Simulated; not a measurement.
# YCu2S2 (P1): convergence with n extra bands

Aim: find how far n extra bands must go before the results for YCu2S2 settle, at PBE+U. This setting moves, with any that are tied to it; all else stays.

Program: an electronic-structure code. These are calculated values, not measurements. Logs are shortened: lines on timing, memory, paths and dates and some standing lists are left out, and cuts for length are marked.

### Step 1. The cell of the first run

The typed cell holds 5 atoms: a = 3.927 Å, b = 3.927 Å, c = 6.414 Å, α = 90.00°, β = 90.00°, γ = 120.00°.

The cell comes from a database or a generator and needn't be the stable form of this composition.

The cell isn't the ideal one: atoms moved at random, drawn with an rms of 0.05 Å.

### Step 2. With n extra bands 1

File input.yaml:

```yaml
crystal:
  lattice:
    - [3.9274043162, 0.0, 0.0]
    - [-1.9637021581, 3.4012319087, 0.0]
    - [0.0, 0.0, 6.414112]
  atoms:
    - { symbol: "Y", position: [-0.012626, -0.006433, 0.001953] }
    - { symbol: Cu, position: [0.328581, 0.664152, 0.337109] }
    - { symbol: Cu, position: [0.676774, 0.336592, 0.663803] }
    - { symbol: S, position: [0.333145, 0.661885, 0.733842] }
    - { symbol: S, position: [0.676183, 0.335574, 0.269669] }
hamiltonian:
  xc: pbe
  pseudopotentials: { kind: paw }
  hubbard:
    sites:
      - { species: Cu, l: d, u_eff: 5.0 }
      - { species: "Y", l: d, u_eff: 4.0 }
kpoints:
  mp_grid: { grid: [6, 6, 3] }
scf:
  occupations: { method: cold, width: 0.1 }
  n_extra_bands: 1
output:
  forces: true
  stress: true
  eigenvalues: true
```

Potentials or basis: built-in PAW.

Run with:

```console
$ dft run input.yaml --threads 2 --pin off --max-ram 5632MiB --backend cpu --events-out ev --progress --plain --runs-dir out
```

Run time: 15 s. Hardware: 2 threads of Arm Neoverse V2, shared host; peak memory 0.49 GiB.

What came out:

```yaml
Free_energy: -18902.8767 eV
Pressure: 6.4 GPa
Largest_force: 0.442 eV/Å
Band_gap_on_the_k_mesh: none (metal or under the smearing width)
```

### Step 3. With n extra bands 2

input.yaml: that of step 2 with these lines changed.

```diff
@@ -22,3 +22,3 @@
   occupations: { method: cold, width: 0.1 }
-  n_extra_bands: 1
+  n_extra_bands: 2
 output:
```

Potentials or basis: built-in PAW.

Run with:

```console
$ dft run input.yaml --threads 2 --pin off --max-ram 5632MiB --backend cpu --events-out ev --progress --plain --runs-dir out
```

Wall time 13 s (2 threads of Arm Neoverse V2, shared host); peak memory 0.5 GiB.

Results:

```
Free energy            : -18902.8767 eV
Pressure               : 6.4 GPa
Largest force          : 0.442 eV/Å
Band gap on the k mesh : none (metal or under the smearing width)
```

### Step 4. With n extra bands 4

input.yaml: that of step 3 with these lines changed.

```diff
@@ -22,3 +22,3 @@
   occupations: { method: cold, width: 0.1 }
-  n_extra_bands: 2
+  n_extra_bands: 4
 output:
```

Run with:

```console
$ dft run input.yaml --threads 2 --pin off --max-ram 5632MiB --backend cpu --events-out ev --progress --plain --runs-dir out
```

Run time: 13 s. Hardware: 2 threads of Arm Neoverse V2, shared host; peak memory 0.5 GiB.

Results:

```yaml
Free_energy: -18902.8767 eV
Pressure: 6.4 GPa
Largest_force: 0.442 eV/Å
Band_gap_on_the_k_mesh: none (metal or under the smearing width)
```

### Step 5. With n extra bands 8

input.yaml: that of step 4 with these lines changed.

```diff
@@ -22,3 +22,3 @@
   occupations: { method: cold, width: 0.1 }
-  n_extra_bands: 4
+  n_extra_bands: 8
 output:
```

Run with:

```console
$ dft run input.yaml --threads 2 --pin off --max-ram 5632MiB --backend cpu --events-out ev --progress --plain --runs-dir out
```

Wall time 14 s (2 threads of Arm Neoverse V2, shared host); peak memory 0.51 GiB.

Results (log left out):

- Free energy: -18902.8767 eV
- Pressure: 6.4 GPa
- Largest force: 0.442 eV/Å
- Band gap on the k mesh: none (metal or under the smearing width)

### Step 6. With n extra bands 16

input.yaml: that of step 5 with these lines changed.

```diff
@@ -22,3 +22,3 @@
   occupations: { method: cold, width: 0.1 }
-  n_extra_bands: 8
+  n_extra_bands: 16
 output:
```

Potentials or basis: built-in PAW.

Run with:

```console
$ dft run input.yaml --threads 2 --pin off --max-ram 5632MiB --backend cpu --events-out ev --progress --plain --runs-dir out
```

It took 16 s on 2 threads of Arm Neoverse V2, shared host; peak memory 0.52 GiB.

Results (log left out):

```
Free energy            : -18902.8767 eV
Pressure               : 6.4 GPa
Largest force          : 0.442 eV/Å
Band gap on the k mesh : none (metal or under the smearing width)
```

### Step 7. With n extra bands 32

input.yaml: that of step 6 with these lines changed.

```diff
@@ -22,3 +22,3 @@
   occupations: { method: cold, width: 0.1 }
-  n_extra_bands: 16
+  n_extra_bands: 32
 output:
```

Potentials or basis: built-in PAW.

Run with:

```console
$ dft run input.yaml --threads 2 --pin off --max-ram 5632MiB --backend cpu --events-out ev --progress --plain --runs-dir out
```

The program printed:

```text
Warning: RAYON_NUM_THREADS=2 ignored (pool sized by the plan → 2); use --threads N
Y: projections on atomic orbitals take those of the free atom [Ar 3d10] 4s2 4p6 4d1 5s2, of charge +0.00 (hamiltonian.pseudopotentials.projection_atoms); the dataset's partial waves leave at most 3.7e-6 of an orbital's norm unspanned inside its sphere
Cu: projections on atomic orbitals take those of the free atom [Ne] 3s2 3p6 3d10 4s1, of charge +0.00 (hamiltonian.pseudopotentials.projection_atoms); the dataset's partial waves leave at most 2.0e-6 of an orbital's norm unspanned inside its sphere
S: projections on atomic orbitals take those of the free atom [Ne] 3s2 3p4, of charge +0.00 (hamiltonian.pseudopotentials.projection_atoms); the dataset's partial waves leave at most 1.6e-7 of an orbital's norm unspanned inside its sphere
scf.n_extra_bands = 32 over 31 filled bands (N_el = 61.0): the run solves 63 bands
Engine: dft, aarch64-unknown-linux-gnu
Pseudopotentials: kind: paw
Pseudopotential: Y, paw, valence charge 11, recommended cutoff 420 eV (normal), Y.paw
Pseudopotential: Cu, paw, valence charge 19, recommended cutoff 420 eV (normal), Cu.paw
[... 71 lines left out ...]
--- Stress (GPa, compression-positive) ---
        7.981219       0.911230       0.515888
        0.911230       6.864852       0.243549
        0.515888       0.243549       4.273530
  P = ⅓ Tr σ = 6.3732 GPa (63.732 kbar)
--- Band table (eV; the first three rows and the last of 56) ---
  k-point 0: bands = ["-99.6159", "-99.5971", "-57.0453", "-57.0285", "-57.0277", "-57.0213", "-57.0138", "-57.0105", "-31.5583", "-11.6462", "-11.4790", "-11.4615", "-2.6640", "-1.7401", "5.6297", "5.9772", "5.9875", "6.0017", "6.0535", "6.9179", "7.2121", "7.2800", "7.5732", "7.7464", "7.7494", "10.1378", "10.1821", "10.6782", "11.0755", "11.0980", "12.5970", "13.2570", "14.0504", "14.1091", "14.2962", "15.3188", "15.3239", "17.1054", "17.2454", "19.0207", "20.0889", "21.0226", "21.1671", "21.5662", "22.4948", "22.5611", "23.3246", "23.6114", "23.6586", "23.8161", "26.4112", "26.7833", "26.9029", "30.0468", "31.0675", "31.1806", "31.3358", "31.4558", "32.3719", "33.4221", "33.6302", "34.7442", "34.9570"]
  k-point 1: bands = ["-99.6163", "-99.5975", "-57.0453", "-57.0285", "-57.0277", "-57.0213", "-57.0138", "-57.0105", "-31.5567", "-11.6471", "-11.4789", "-11.4615", "-2.4509", "-1.9888", "5.6974", "5.8753", "5.9125", "6.1065", "6.1294", "6.9129", "7.2667", "7.3344", "7.6438", "7.6974", "7.7040", "10.1152", "10.3139", "10.3258", "10.7898", "10.8425", "13.1033", "13.5832", "14.1010", "14.2989", "14.4873", "15.7177", "15.7330", "17.2227", "17.3280", "17.5871", "19.1368", "19.7975", "19.9376", "21.4956", "22.2655", "22.2832", "24.1875", "24.9730", "24.9896", "26.2551", "27.4231", "27.5280", "27.5369", "29.0742", "29.4363", "29.5579", "31.1435", "31.3978", "31.4637", "31.5225", "34.1900", "34.2579", "35.3156"]
  k-point 2: bands = ["-99.6152", "-99.5964", "-57.0453", "-57.0286", "-57.0276", "-57.0213", "-57.0138", "-57.0104", "-31.5583", "-11.6295", "-11.5339", "-11.4769", "-2.4701", "-1.6842", "5.7107", "5.8667", "6.0115", "6.0720", "6.1543", "6.7675", "7.2091", "7.4133", "7.4966", "7.7395", "7.8986", "9.3282", "9.8043", "9.8758", "10.4291", "10.5841", "13.2988", "13.7002", "14.5458", "14.8454", "15.0821", "15.3799", "15.7013", "17.3189", "18.3137", "18.3714", "19.6317", "20.3169", "20.5705", "21.0865", "22.2278", "22.6235", "23.9885", "24.1114", "24.7492", "25.4778", "26.3932", "27.1104", "27.8426", "28.5606", "29.0213", "30.5563", "31.3656", "31.5150", "32.4053", "32.6634", "33.0900", "33.6330", "33.7116"]
  k-point 55: bands = ["-99.6143", "-99.5948", "-57.0453", "-57.0286", "-57.0275", "-57.0211", "-57.0138", "-57.0103", "-31.5427", "-11.7092", "-11.5855", "-11.5141", "-1.7652", "-1.5650", "5.0317", "5.5655", "6.3319", "6.4530", "6.5966", "6.7977", "7.1866", "7.4904", "7.5749", "7.7548", "7.7785", "8.0671", "8.5974", "8.6652", "9.7721", "10.0372", "12.7261", "14.3463", "15.0006", "15.9298", "16.2004", "16.3609", "16.5133", "17.7882", "18.5857", "19.4286", "20.1139", "20.4669", "21.3613", "22.1675", "22.9493", "23.4457", "23.5212", "23.9471", "24.8944", "24.9614", "25.2690", "27.2427", "27.9599", "28.8214", "29.0856", "29.5402", "29.9845", "31.2199", "31.8035", "32.1326", "33.0820", "33.4260", "33.7194"]
Occupation matrices written to <dir>
```

occupation_matrices:

```text
# The occupation matrices of the corrected shells as a run of the program 0.0.0 ended. An entry of
# hamiltonian.hubbard.sites starts from them by `starting_ns: <path of this file>`, where that key's refused
# combinations let it.
[... 38 lines left out ...]
  site2_d:
    matrix:
      - [0.97905795242595, -0.0001222527423711829, -0.0001879107609360819, 0.0008089825543787722, 0.0007783966060018139]
      - [-0.0001222527423711829, 0.9913014479110321, 7.39567519602015e-5, 0.0002872941424199774, -0.0019903521267504846]
      - [-0.0001879107609360819, 7.39567519602015e-5, 0.9912819562174904, -0.0023861845913256165, 0.0002898097240243021]
      - [0.0008089825543787722, 0.0002872941424199774, -0.0023861845913256165, 0.9832249229182402, -6.157159109712112e-5]
      - [0.0007783966060018139, -0.0019903521267504846, 0.0002898097240243021, -6.157159109712112e-5, 0.983069333932899]
```

Wall time 19 s (2 threads of Arm Neoverse V2, shared host); peak memory 0.56 GiB.

What came out:

| Item | Value |
| --- | --- |
| Free energy | -18902.8767 eV |
| Pressure | 6.4 GPa |
| Largest force | 0.442 eV/Å |
| Band gap on the k mesh | none (metal or under the smearing width) |

### Step 8. Summary

```
n extra bands  energy less the tightest run, at zero smearing (meV/atom)  SCF cycles  CPU time (s)  peak memory (GiB)
            1                                                       0.00          14            29               0.49
            2                                                       0.00          14            26                0.5
            4                                                       0.00          14            26                0.5
            8                                                       0.00          14            28               0.51
           16                                                       0.00          14            31               0.52
           32                                                       0.00          14            38               0.56
```

Against the tightest run, the energy stays within 1 meV/atom from 1 on. The tightest run that finished is the yardstick and may itself not be fully converged.

Caveats: the run has no spin polarisation; U without spin polarisation on a metal has little footing.
